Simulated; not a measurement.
# SrHfN2: one candidate structure

Where does SrHfN2 go from the start given, structure listed in a database for this formula (R-3m, No. 166)?

Computed with an electronic-structure code (DFT r2SCAN, scalar-relativistic, plane waves, PAW, unless a step's input says otherwise).

## Step 1: The starting structure

The structure is trigonal, space group R-3m (No. 166). Conventional cell: a = 3.357 Å, b = 3.357 Å, c = 17.766 Å, α = 90.00°, β = 90.00°, γ = 120.00°. Sr (site symmetry -3m) has 6 N at 2.64 Å in its first shell of neighbours. Hf (site symmetry -3m) has 6 N at 2.26 Å in its first shell of neighbours. N (site symmetry 3m) is surrounded by 3 Hf at 2.26 Å and 3 Sr at 2.64 Å.

Coordinates:

```
Sr Hf N
1.0
     1.67836    0.96900    5.92203
    -1.67836    0.96900    5.92203
     0.00000   -1.93801    5.92203
Sr Hf N
1 1 2
Direct
  0.00000 0.00000 0.00000
  0.50000 0.50000 0.50000
  0.23263 0.23263 0.23263
  0.76737 0.76737 0.76737
```

## Step 2: Quick check of gap, pressure and forces

Input file input.yaml:

```yaml
crystal:
  lattice:
    - [1.6783631056, 0.9690033908, 5.9220280018]
    - [-1.6783631056, 0.9690033908, 5.9220280018]
    - [0.0, -1.9380067816, 5.9220280018]
  atoms:
    - { symbol: Sr, position: [0.0, 0.0, 0.0] }
    - { symbol: Hf, position: [0.5, 0.5, 0.5] }
    - { symbol: "N", position: [0.232632, 0.232632, 0.232632] }
    - { symbol: "N", position: [0.767368, 0.767368, 0.767368] }
basis:
  ecutwfc: 500
kpoints:
  mp_grid: { grid: [6, 6, 6] }
hamiltonian:
  xc: r2scan
scf:
  occupations: { method: gaussian, width: 0.1 }
  lower_state_search: "off"
output:
  forces: true
  stress: true
  eigenvalues: true
```

Command:

```console
> dft run input.yaml --threads 1 --pin off --max-ram 2560MiB --backend cpu --events-out ev --progress --plain --runs-dir out
```

Standard output, shortened:

```text
[...]
SCF converged after 8 iterations
Free energy (F): -20064.190278 eV
[...]
E sigma→0 (E₀):  -20064.190278 eV
Entropy (-TS):   -0.000000 eV (-0.000 meV/atom)
Fermi energy:    14.520787 eV
[...]
--- Forces (eV/Å), atoms counted from 1 ---
  atom   1  Sr     0.00000000    -0.00000000     0.00000000
  atom   2  Hf     0.00000000     0.00000000     0.00000000
  atom   3  N      0.00000000    -0.00000000    -0.00696364
  atom   4  N     -0.00000000     0.00000000     0.00696364
[...]
--- Stress (GPa, compression-positive) ---
       -2.070280       0.000000      -0.000000
        0.000000      -2.070280      -0.000000
       -0.000000      -0.000000      -1.809894
  P = ⅓ Tr σ = -1.9835 GPa (-19.835 kbar)
--- Band table (eV; the first three rows and the last of 32) ---
  k-point 0: bands = ["-48.6918", "-20.9820", "-16.8386", "-16.4769", "-16.4769", "-2.8768", "-1.8777", "-1.8777", "-0.3978", "1.8437", "2.9097", "2.9228", "2.9228", "2.9389", "2.9389", "2.9943", "3.2394", "9.6999", "11.2260", "11.2260", "14.0019", "14.1975", "14.1975", "16.9922", [...]
[...]
```

Wall time 11 s (1 thread of Arm Neoverse V1, shared host); peak memory 0.49 GiB.

The probe gives pressure -2.0 GPa, largest force 0.01 eV/Å, gap on this mesh 0.65 eV. By this gap the next run takes a mesh of 12×12×12 and a smearing of 0.02 eV.

## Step 3: The relaxation

input.yaml: that of step 2 with these lines changed.

```diff
@@ -13,3 +13,3 @@
 kpoints:
-  mp_grid: { grid: [6, 6, 6] }
+  mp_grid: { grid: [12, 12, 12] }
 hamiltonian:
@@ -17,4 +17,3 @@
 scf:
-  occupations: { method: gaussian, width: 0.1 }
-  lower_state_search: "off"
+  occupations: { method: gaussian, width: 0.02 }
 output:
@@ -23 +22,6 @@
   eigenvalues: true
+relax:
+  adjacent_minimum: "off"
+  f_tol: 0.01
+  max_steps: 80
+  cell: { stress_tol: 0.05 }
```

Command:

```console
> dft run input.yaml --threads 1 --pin off --max-ram 2560MiB --backend cpu --events-out ev --progress --plain --runs-dir out
```

Standard output:

```text
Warning: RAYON_NUM_THREADS=1 ignored (pool sized by the plan → 1); use --threads N
basis.fft_grid_basis auto: the FFT boxes are laid along the combinations [[1, 0, -1], [0, 1, -1], [0, 0, 1]] of the cell's own vectors, 3.357, 3.357 and 6.231 Å long. The dense box has 25×25×48 points. Along the cell's own vectors, as sized, it would have 48×48×48, 3.69 times as many. Of the 12 symmetry operations that the crystal satisfies within crystal.symmetry.tolerance (time reversal apart; of a slab, those that keep its plane) the dense box along the cell's own vectors carries 12, and the one as laid loses 8 of those. basis.fft_grid_basis: typed keeps the cell's own vectors: state it where this run's energies or levels are differenced outside the engine with another run's, or held beside a run that keeps those vectors.
Engine: dft, aarch64-unknown-linux-gnu
Pseudopotentials: kind: paw
Pseudopotential: Sr, paw, valence charge 10, recommended cutoff 500 eV (meta_gga), Sr.paw
Pseudopotential: Hf, paw, valence charge 26, recommended cutoff 500 eV (meta_gga), Hf.paw
Pseudopotential: N, paw, valence charge 5, recommended cutoff 500 eV (meta_gga), N.paw
Functional definition: r2SCAN
  parameter k0 = 0.174
  parameter k1 = 0.065
  parameter a1 = 4.9479
  exchange = r2scan_x(k0 = k0, k1 = k1, a1 = a1)
  correlation = r2scan_c
Crystal: 4 atoms, lattice volume = 57.787 Å³
Basis set: ecut = 500 eV, 1461 PW (Γ), FFT grids on a1−a3, a2−a3, a3, exchange–correlation on 100×100×192 points (64 copies of the dense FFT grid, shifted against one another)
Bands: 28, of which v1, the nominal top of the filled ones, is band 23 counted from 1 (22 counted from 0)
Symmetry: 12 space group operations
Space group: R-3m (ITA 166), of the structure as read, at distance tolerance 3.9e-5 Å
k-points: 189 of 1728
Non-local potential: Sr, projectors of the file, l = 0: 3, l = 1: 2, l = 2: 2
Non-local potential: Hf, projectors of the file, l = 0: 3, l = 1: 2, l = 2: 2, l = 3: 3
Non-local potential: N, projectors of the file, l = 0: 2, l = 1: 2, l = 2: 1
PAW form: soft (Blöchl's): semilocal exchange-correlation on the pseudo side does not see the compensation charge
PAW frozen core: Sr, regenerated for the run's functional (the file was generated under x = pbe(κ = 0.804, μ = 0.2195149727645171), c = pbe(β = 0.06672455060314922))
PAW frozen core: Hf, regenerated for the run's functional (the file was generated under x = pbe(κ = 0.804, μ = 0.2195149727645171), c = pbe(β = 0.06672455060314922))
PAW frozen core: N, regenerated for the run's functional (the file was generated under x = pbe(κ = 0.804, μ = 0.2195149727645171), c = pbe(β = 0.06672455060314922))
PAW one-centre angular grid: Sr, 302 points (default); XC on 160 Gauss nodes
PAW one-centre angular grid: Hf, 974 points (default); XC on 160 Gauss nodes
PAW one-centre angular grid: N, 302 points (default); XC on 160 Gauss nodes
Initial density: superposition of atomic densities (neutral atoms: chi_scale 0, normalization atom), corrected by the library's trained network
Initial wavefunctions: pseudopotential atomic-orbital guess
Functional: x = r2scan, c = r2scan; τ floored in thin density (d = 2e-4 eV/Å³)
SCF iter   1: F=—  HF=-20064.085475 eV  |F-HF|=—  |Δ(HF+E_count)|=         —  Δρ=9.97e-3  dr2=6.35e-2  dr2_τ=2.21e-1  ethr=1.77e-3  ⟨swp⟩=8.1  Hψ=26445  notcnv=0
preconditioner: auto → Resta (q_TF=auto, 2.627 Å⁻¹)  ε∞=4.3  [insulator: Δε(μ)=0.751 eV  Ē_g=17.389 eV  σ=0.020 eV  W_gap=1.00  n_scr=22 (ndim 8)  ℏωp=31.7 eV  f_vac=0.000  D(μ)=0.00/eV (n_scr^D=0)  ε∞_Penn≈4.3]
SCF iter   2: F=—  HF=-20064.197002 eV  |F-HF|=—  |Δ(HF+E_count)|=   1.12e-1  Δρ=5.22e-3  dr2=1.19e-2  dr2_τ=1.86e-3  ethr=1.38e-4  ⟨swp⟩=2.7  Hψ=12069  notcnv=0  defer=189
SCF iter   3: F=—  HF=-20064.196763 eV  |F-HF|=—  |Δ(HF+E_count)|=   2.39e-4  Δρ=3.18e-3  dr2=2.97e-3  dr2_τ=3.79e-4  ethr=2.60e-5  ⟨swp⟩=2.1  Hψ=8327  notcnv=0  defer=189
SCF iter   4: F=—  HF=-20064.196954 eV  |F-HF|=—  |Δ(HF+E_count)|=   1.91e-4  Δρ=8.24e-4  dr2=5.20e-4  dr2_τ=1.12e-4  ethr=6.45e-6  ⟨swp⟩=2.0  Hψ=8236  notcnv=0  defer=189
SCF iter   5: F=—  HF=-20064.196858 eV  |F-HF|=—  |Δ(HF+E_count)|=   9.63e-5  Δρ=2.27e-4  dr2=2.14e-5  dr2_τ=1.99e-6  ethr=1.13e-6  ⟨swp⟩=2.0  Hψ=7938  notcnv=0  defer=189
SCF iter   6: F=—  HF=-20064.196864 eV  |F-HF|=—  |Δ(HF+E_count)|=   5.92e-6  Δρ=6.20e-5  dr2=3.08e-6  dr2_τ=1.83e-7  ethr=4.66e-8  ⟨swp⟩=2.0  Hψ=8524  notcnv=0  defer=189
SCF iter   7: F=—  HF=-20064.196863 eV  |F-HF|=—  |Δ(HF+E_count)|=   3.06e-7  Δρ=2.92e-5  dr2=6.77e-7  dr2_τ=5.73e-8  ethr=6.69e-9  ⟨swp⟩=2.0  Hψ=7943  notcnv=0  defer=189
SCF iter   8: F=-20064.196863 eV  HF=-20064.196863 eV  |F-HF|=5.30e-8  |Δ(HF+E_count)|=   8.72e-8  Δρ=1.03e-5  dr2=7.63e-8  dr2_τ=1.35e-9  ethr=2.17e-10  ⟨swp⟩=9.5  Hψ=24192  notcnv=0
SCF 1 converged in 8 iterations: F = -20064.196863 eV  dr2 = 7.63e-8
relax step   1: F+E_penalty+E_count = -20064.19686312 eV  Δ(F+E_penalty+E_count) = +0.000e0 eV  max|allowed force component| = 5.197e-4 eV/Å  Δτ_max = 0.0000 Å  P = -2.025 GPa  Ω = 57.787 Å³  (8 SCF iters, dr2 threshold 1.00e-7 eV, accepted)
Crystal: 4 atoms, lattice volume = 56.091 Å³
Basis set: ecut = 500 eV, 1419 PW (Γ), FFT grids on a1−a3, a2−a3, a3, exchange–correlation on 100×100×192 points (64 copies of the dense FFT grid, shifted against one another)
Initial density: handed on by an earlier stage of this run
Initial wavefunctions: those handed on with the density
iter 1 solved again at ethr=8.36e-6 eV; its pass at ethr=3.10e-3 eV (dr2=3.85e-3 eV) is discarded
SCF iter   1: F=—  HF=-20064.163356 eV  |F-HF|=—  |Δ(HF+E_count)|=         —  Δρ=2.47e-3  dr2=4.06e-3  dr2_τ=3.92e-2  ethr=8.36e-6  ⟨swp⟩=2.1  Hψ=31714  notcnv=0
preconditioner: auto → Resta (q_TF=auto, 2.640 Å⁻¹)  ε∞=4.4  [insulator: Δε(μ)=0.606 eV  Ē_g=17.315 eV  σ=0.020 eV  W_gap=1.00  n_scr=22 (ndim 8)  ℏωp=32.1 eV  f_vac=0.000  D(μ)=0.00/eV (n_scr^D=0)  ε∞_Penn≈4.4]
SCF iter   2: F=—  HF=-20064.189431 eV  |F-HF|=—  |Δ(HF+E_count)|=   2.61e-2  Δρ=1.24e-3  dr2=1.33e-3  dr2_τ=7.92e-5  ethr=8.36e-6  ⟨swp⟩=2.3  Hψ=10639  notcnv=0
SCF iter   3: F=—  HF=-20064.189352 eV  |F-HF|=—  |Δ(HF+E_count)|=   7.96e-5  Δρ=3.83e-4  dr2=8.12e-5  dr2_τ=1.14e-5  ethr=2.89e-6  ⟨swp⟩=2.0  Hψ=8368  notcnv=0
SCF iter   4: F=—  HF=-20064.189366 eV  |F-HF|=—  |Δ(HF+E_count)|=   1.47e-5  Δρ=2.17e-4  dr2=3.46e-5  dr2_τ=3.55e-6  ethr=1.77e-7  ⟨swp⟩=2.0  Hψ=8127  notcnv=0
SCF iter   5: F=—  HF=-20064.189363 eV  |F-HF|=—  |Δ(HF+E_count)|=   3.41e-6  Δρ=8.90e-5  dr2=4.95e-6  dr2_τ=3.94e-7  ethr=7.52e-8  ⟨swp⟩=2.9  Hψ=9509  notcnv=0
SCF iter   6: F=—  HF=-20064.189363 eV  |F-HF|=—  |Δ(HF+E_count)|=   6.04e-8  Δρ=3.16e-5  dr2=4.15e-7  dr2_τ=4.51e-8  ethr=1.08e-8  ⟨swp⟩=2.0  Hψ=8085  notcnv=0
SCF iter   7: F=-20064.189363 eV  HF=-20064.189363 eV  |F-HF|=3.74e-8  |Δ(HF+E_count)|=   6.43e-8  Δρ=1.57e-5  dr2=7.71e-8  dr2_τ=8.62e-9  ethr=8.70e-10  ⟨swp⟩=5.4  Hψ=22200  notcnv=0
SCF 2 converged in 7 iterations: F = -20064.189363 eV  dr2 = 7.71e-8
relax step   2: F+E_penalty+E_count = -20064.18936301 eV  Δ(F+E_penalty+E_count) = +7.500e-3 eV  max|allowed force component| = 2.633e-1 eV/Å  Δτ_max = 0.0206 Å  P = +2.647 GPa  Ω = 56.091 Å³  energy of the carried Pulay correction = +4.135e-4 eV  (7 SCF iters, dr2 threshold 4.00e-7 eV, rejected (line search))
Crystal: 4 atoms, lattice volume = 57.097 Å³
Basis set: ecut = 500 eV, 1425 PW (Γ), FFT grids on a1−a3, a2−a3, a3, exchange–correlation on 100×100×192 points (64 copies of the dense FFT grid, shifted against one another)
iter 1 solved again at ethr=4.19e-6 eV; its pass at ethr=3.10e-3 eV (dr2=1.93e-3 eV) is discarded
SCF iter   1: F=—  HF=-20064.191426 eV  |F-HF|=—  |Δ(HF+E_count)|=         —  Δρ=1.48e-3  dr2=1.95e-3  dr2_τ=2.00e-2  ethr=4.19e-6  ⟨swp⟩=1.8  Hψ=31094  notcnv=0
preconditioner: auto → Resta (q_TF=auto, 2.632 Å⁻¹)  ε∞=4.4  [insulator: Δε(μ)=0.635 eV  Ē_g=17.259 eV  σ=0.020 eV  W_gap=1.00  n_scr=22 (ndim 8)  ℏωp=31.8 eV  f_vac=0.001  D(μ)=0.00/eV (n_scr^D=0)  ε∞_Penn≈4.4]
SCF iter   2: F=—  HF=-20064.201732 eV  |F-HF|=—  |Δ(HF+E_count)|=   1.03e-2  Δρ=7.96e-4  dr2=6.58e-4  dr2_τ=2.91e-5  ethr=4.19e-6  ⟨swp⟩=2.0  Hψ=10589  notcnv=0
SCF iter   3: F=—  HF=-20064.201674 eV  |F-HF|=—  |Δ(HF+E_count)|=   5.82e-5  Δρ=2.78e-4  dr2=4.97e-5  dr2_τ=5.97e-6  ethr=1.43e-6  ⟨swp⟩=2.1  Hψ=8084  notcnv=0
SCF iter   4: F=—  HF=-20064.201676 eV  |F-HF|=—  |Δ(HF+E_count)|=   1.92e-6  Δρ=1.35e-4  dr2=1.15e-5  dr2_τ=1.68e-6  ethr=1.08e-7  ⟨swp⟩=2.0  Hψ=8124  notcnv=0
SCF iter   5: F=—  HF=-20064.201663 eV  |F-HF|=—  |Δ(HF+E_count)|=   1.25e-5  Δρ=6.02e-5  dr2=2.59e-6  dr2_τ=1.77e-7  ethr=2.49e-8  ⟨swp⟩=2.0  Hψ=9598  notcnv=0
SCF iter   6: F=—  HF=-20064.201664 eV  |F-HF|=—  |Δ(HF+E_count)|=   1.11e-6  Δρ=2.77e-5  dr2=3.95e-7  dr2_τ=5.49e-8  ethr=5.63e-9  ⟨swp⟩=2.0  Hψ=8127  notcnv=0
SCF iter   7: F=—  HF=-20064.201665 eV  |F-HF|=—  |Δ(HF+E_count)|=   4.50e-8  Δρ=1.22e-5  dr2=6.65e-8  dr2_τ=3.80e-9  ethr=8.58e-10  ⟨swp⟩=3.0  Hψ=10163  notcnv=0
SCF iter   8: F=—  HF=-20064.201665 eV  |F-HF|=—  |Δ(HF+E_count)|=   2.30e-8  Δρ=4.46e-6  dr2=1.25e-8  dr2_τ=6.01e-10  ethr=1.44e-10  ⟨swp⟩=2.4  Hψ=8702  notcnv=0
SCF iter   9: F=—  HF=-20064.201665 eV  |F-HF|=—  |Δ(HF+E_count)|=  4.07e-10  Δρ=8.68e-7  dr2=4.82e-10  dr2_τ=2.02e-11  ethr=2.72e-11  ⟨swp⟩=2.0  Hψ=6438  notcnv=0
SCF iter  10: F=-20064.201665 eV  HF=-20064.201665 eV  |F-HF|=7.28e-12  |Δ(HF+E_count)|=  2.91e-11  Δρ=6.06e-8  dr2=1.64e-12  dr2_τ=4.65e-13  ethr=1.00e-12  ⟨swp⟩=4.0  Hψ=25328  notcnv=0
SCF 3 converged in 10 iterations: F = -20064.201665 eV  dr2 = 1.64e-12
relax step   3: F+E_penalty+E_count = -20064.20166454 eV  Δ(F+E_penalty+E_count) = -4.801e-3 eV  max|allowed force component| = 1.887e-3 eV/Å  Δτ_max = 0.0031 Å  P = -0.072 GPa  Ω = 57.097 Å³  energy of the carried Pulay correction = +1.670e-4 eV  (10 SCF iters, accepted)
Crystal: 4 atoms, lattice volume = 57.074 Å³
iter 1 solved again at ethr=4.21e-9 eV; its pass at ethr=3.10e-3 eV (dr2=1.94e-6 eV) is discarded
SCF iter   1: F=—  HF=-20064.201669 eV  |F-HF|=—  |Δ(HF+E_count)|=         —  Δρ=4.59e-5  dr2=1.49e-6  dr2_τ=6.60e-6  ethr=4.21e-9  ⟨swp⟩=3.0  Hψ=31896  notcnv=0
preconditioner: auto → Resta (q_TF=auto, 2.632 Å⁻¹)  ε∞=4.4  [insulator: Δε(μ)=0.633 eV  Ē_g=17.260 eV  σ=0.020 eV  W_gap=1.00  n_scr=22 (ndim 8)  ℏωp=31.9 eV  f_vac=0.000  D(μ)=0.00/eV (n_scr^D=0)  ε∞_Penn≈4.4]
SCF iter   2: F=—  HF=-20064.201676 eV  |F-HF|=—  |Δ(HF+E_count)|=   6.68e-6  Δρ=1.87e-5  dr2=1.74e-7  dr2_τ=2.56e-8  ethr=3.25e-9  ⟨swp⟩=2.0  Hψ=9639  notcnv=0
SCF iter   3: F=—  HF=-20064.201676 eV  |F-HF|=—  |Δ(HF+E_count)|=   1.50e-8  Δρ=8.33e-6  dr2=3.09e-8  dr2_τ=2.41e-9  ethr=3.78e-10  ⟨swp⟩=2.0  Hψ=7928  notcnv=0
SCF iter   4: F=-20064.201676 eV  HF=-20064.201676 eV  |F-HF|=1.91e-8  |Δ(HF+E_count)|=   1.21e-8  Δρ=4.89e-6  dr2=1.68e-8  dr2_τ=2.80e-9  ethr=4.14e-11  ⟨swp⟩=5.0  Hψ=20204  notcnv=0
SCF 4 converged in 4 iterations: F = -20064.201676 eV  dr2 = 1.68e-8
relax step   4: F+E_penalty+E_count = -20064.20167554 eV  Δ(F+E_penalty+E_count) = -1.101e-5 eV  max|allowed force component| = 5.742e-4 eV/Å  Δτ_max = 0.0000 Å  P = -0.004 GPa  Ω = 57.074 Å³  energy of the carried Pulay correction = +1.728e-4 eV  (4 SCF iters, dr2 threshold 1.90e-8 eV, accepted)
Initial wavefunctions: pseudopotential atomic-orbital guess (no wavefunctions were taken with the density)
iter 1 solved again at ethr=2.18e-6 eV; its pass at ethr=3.10e-3 eV (dr2=1.00e-3 eV) is discarded
SCF iter   1: F=—  HF=-20064.201504 eV  |F-HF|=—  |Δ(HF+E_count)|=         —  Δρ=2.20e-5  dr2=4.63e-8  dr2_τ=1.31e-7  ethr=2.18e-6  ⟨swp⟩=3.1  Hψ=39910  notcnv=0
eigensolver tolerance schedule: the retry pair's looser diagonalisation over-reported the residual by 21689.23 of it (diagonalisation noise at an unbounded share of the residual, at the tolerance the schedule requests for it); recorded, not acted on — ethr = c·dr2/N_el stays at c = 1.0e-1
SCF iter   2: F=—  HF=-20064.201503 eV  |F-HF|=—  |Δ(HF+E_count)|=   5.78e-7  Δρ=1.24e-5  dr2=1.29e-8  dr2_τ=1.50e-8  ethr=1.01e-10  ⟨swp⟩=4.0  Hψ=15481  notcnv=0
SCF iter   3: F=—  HF=-20064.201503 eV  |F-HF|=—  |Δ(HF+E_count)|=   1.87e-8  Δρ=5.40e-6  dr2=2.52e-9  dr2_τ=2.43e-9  ethr=2.80e-11  ⟨swp⟩=2.0  Hψ=8574  notcnv=0
SCF iter   4: F=—  HF=-20064.201503 eV  |F-HF|=—  |Δ(HF+E_count)|=   4.81e-9  Δρ=9.47e-7  dr2=3.45e-10  dr2_τ=1.06e-10  ethr=5.48e-12  ⟨swp⟩=2.0  Hψ=9450  notcnv=0
SCF iter   5: F=-20064.201503 eV  HF=-20064.201503 eV  |F-HF|=0.00e0  |Δ(HF+E_count)|=  1.09e-10  Δρ=2.65e-7  dr2=3.70e-11  dr2_τ=3.10e-12  ethr=1.00e-12  ⟨swp⟩=4.0  Hψ=25688  notcnv=0
SCF 5 converged in 5 iterations: F = -20064.201503 eV  dr2 = 3.70e-11
relax step   5: F+E_penalty+E_count = -20064.20150295 eV  Δ(F+E_penalty+E_count) = +1.726e-4 eV  max|allowed force component| = 5.999e-4 eV/Å  Δτ_max = 0.0000 Å  P = -0.003 GPa  Ω = 57.074 Å³  stress off target by 3.65e-2 GPa  SCF on the basis re-selected at this cell (its energy is not comparable with the rows above)  (5 SCF iters)
basis re-selected at this cell: Δ(F+E_penalty+E_count) = +1.726e-4 eV, ΔP = +0.000 GPa vs the last step (what re-selecting the basis moved, of the pressure what is left beyond the Pulay correction that the steps carried, after the strain that the cell walked since its last selection, with what the two solves' SCF thresholds leave and, on support functions, any second-order correction that the steps lacked; it is no measure of the basis error at this ecutwfc). This SCF's stress stands 3.65e-2 GPa from its target on what of the cell is left free (relax.cell.stress_tol is 5.00e-2 GPa) and its largest allowed force component is 6.00e-4 eV/Å (relax.f_tol is 1.00e-2 eV/Å): within both
SCF converged after 5 iterations
Free energy (F): -20064.201503 eV
Harris-Foulkes:  -20064.201503 eV  (|F-HF|=0.00e0)
Internal energy: -20064.201503 eV  (E = F + TS)
E sigma→0 (E₀):  -20064.201503 eV
Fermi energy:    14.717292 eV
--- Per-component energies (eV) ---
  E_band       = -55.886148
  E_kinetic    = 931.955777
  E_local      = -7540.058494  (includes V_loc(G=0)·N_el)
  E_nonlocal   = -956.549495
  E_hartree    = 3387.981941
  E_xc         = -569.204449
  E_vxc        = -643.682632  (∫ρ·V_xc dr)
  E_paw        = -9924.071063  (= ΣΔE_a)
  E_vpaw       = 1343.142990  (= ΣTr[D̂ρ^β])
  E_aug_tail   = 0.000034  (compensation charges beyond the density's cutoff)
  E_vtau       = 33.341438  (kinetic-family band-sum trace: ∫τ·v_τ [+ j·A + Jᵃ·Aᵃ] dr)
  E_ewald      = -5394.372110
  E_core_change = 0.116356  (= ΣΔE_core)
  E_smearing   = -0.000000  (= −TS)
  E_closure    = -0.000000  (closes the sum)
  Σ components = -20064.201503   (vs F -20064.201503, Δ=0.00e0)
--- Forces (eV/Å), atoms counted from 1 ---
  atom   1  Sr    -0.00000000     0.00000000     0.00000000
  atom   2  Hf     0.00000000    -0.00000000     0.00000000
  atom   3  N      0.00000000     0.00000000    -0.00059986
  atom   4  N     -0.00000000    -0.00000000     0.00059986
  max |Σ_I F_I| component: 4.63e-18 eV/Å
--- Stress (GPa, compression-positive) ---
        0.013065       0.000000      -0.000000
        0.000000       0.013065      -0.000000
       -0.000000      -0.000000      -0.036529
  P = ⅓ Tr σ = -0.0035 GPa (-0.035 kbar)
--- Band table (eV; the first three rows and the last of 189) ---
  k-point 0: bands = ["-48.4290", "-20.7449", "-16.5873", "-16.2162", "-16.2162", "-2.6762", "-1.6166", "-1.6166", "-0.2424", "2.0706", "3.1758", "3.1878", "3.1878", "3.2066", "3.2066", "3.2611", "3.5038", "9.8610", "11.4032", "11.4032", "14.2026", "14.4011", "14.4011", "17.2076", "17.8448", "17.8448", "18.5752", "20.2516"]
  k-point 1: bands = ["-48.4274", "-20.7308", "-16.5803", "-16.2495", "-16.2231", "-2.6432", "-1.7778", "-1.6402", "-0.0830", "2.0079", "3.1771", "3.1898", "3.1905", "3.2045", "3.2062", "3.2577", "3.4688", "10.0262", "11.4330", "11.4709", "13.8416", "14.1117", "14.2263", "17.3726", "17.8592", "18.1176", "18.8735", "19.9843"]
  k-point 2: bands = ["-48.4233", "-20.6921", "-16.5613", "-16.3391", "-16.2419", "-2.5467", "-2.1472", "-1.7039", "0.2803", "1.8400", "3.1807", "3.1951", "3.1984", "3.2011", "3.2053", "3.2490", "3.3956", "10.4210", "11.4655", "11.6479", "12.7945", "13.8505", "13.9033", "17.3446", "18.2657", "18.7552", "19.1873", "19.7244"]
  k-point 188: bands = ["-48.4290", "-20.7478", "-16.5787", "-16.2162", "-16.2162", "-2.9519", "-1.6171", "-1.6171", "0.8729", "1.2511", "3.1756", "3.1871", "3.1871", "3.2062", "3.2062", "3.2611", "3.3438", "10.8894", "11.5764", "11.5764", "12.5149", "13.9438", "13.9438", "17.8829", "18.2215", "18.2215", "18.4032", "20.4426"]
--- Relaxed structure (4 steps of the walk, 3 accepted, 1 SCFs on fresh bases) ---
  F+E_penalty+E_count = -20064.20150295 eV   max|allowed force component| = 5.999e-4 eV/Å   (the final SCF, on the basis selected at the relaxed cell)
  cell:  # Å, volume = 57.0736 Å³
    - [1.6704121768806617, 0.964412919979679, 5.90468884898435]
    - [-1.6704121768806617, 0.964412919979679, 5.90468884898435]
    - [-1.6799022799677065e-18, -1.928825839959357, 5.90468884898435]
  atoms:
    - { symbol: Sr, position: [6.054974425911753e-21, 6.0549744259116604e-21, 6.0549744259117244e-21] }
    - { symbol: Hf, position: [0.5, 0.5, 0.5] }
    - { symbol: N, position: [0.23280856964368712, 0.23280856964368712, 0.23280856964368712] }
    - { symbol: N, position: [0.7671914303563129, 0.7671914303563129, 0.7671914303563129] }
```

Wall time 3.7 min (1 thread of Arm Neoverse V1, shared host); peak memory 0.71 GiB.

The steps of the relaxation:

| step | E - E(step 1) (eV/cell) | largest force component (eV/Å) | pressure (GPa) | volume (Å³) |
| --- | --- | --- | --- | --- |
| 1 | 0.0000 | 0.0005 | -2.02 | 57.79 |
| 2 | 0.0075 | 0.2633 | 2.65 | 56.09 |
| 3 | -0.0048 | 0.0019 | -0.07 | 57.10 |
| 4 | -0.0048 | 0.0006 | 0.00 | 57.07 |
| 5 | -0.0046 | 0.0006 | 0.00 | 57.07 |

Step 1 is the start. Step 5 repeats the geometry before it on a plane-wave basis chosen anew for that cell, so its energy need not be comparable with the rows above. Step 2 was tried and not accepted.

Lengths and angles in the start's conventional setting:

|  | before | after | change |
| --- | --- | --- | --- |
| a (Å) | 3.357 | 3.341 | -0.5 % |
| b (Å) | 3.357 | 3.341 | -0.5 % |
| c (Å) | 17.766 | 17.714 | -0.3 % |
| volume (Å³/atom) | 14.45 | 14.27 | -1.2 % |
| shortest distance (Å) | 2.265 | 2.257 | -0.4 % |
| space group (0.01 Å) | R-3m | R-3m | same |

Forces and stress were held to the start's 12 operations: a distortion of lower symmetry was not tested.

(Continued in part 2 of 2.)
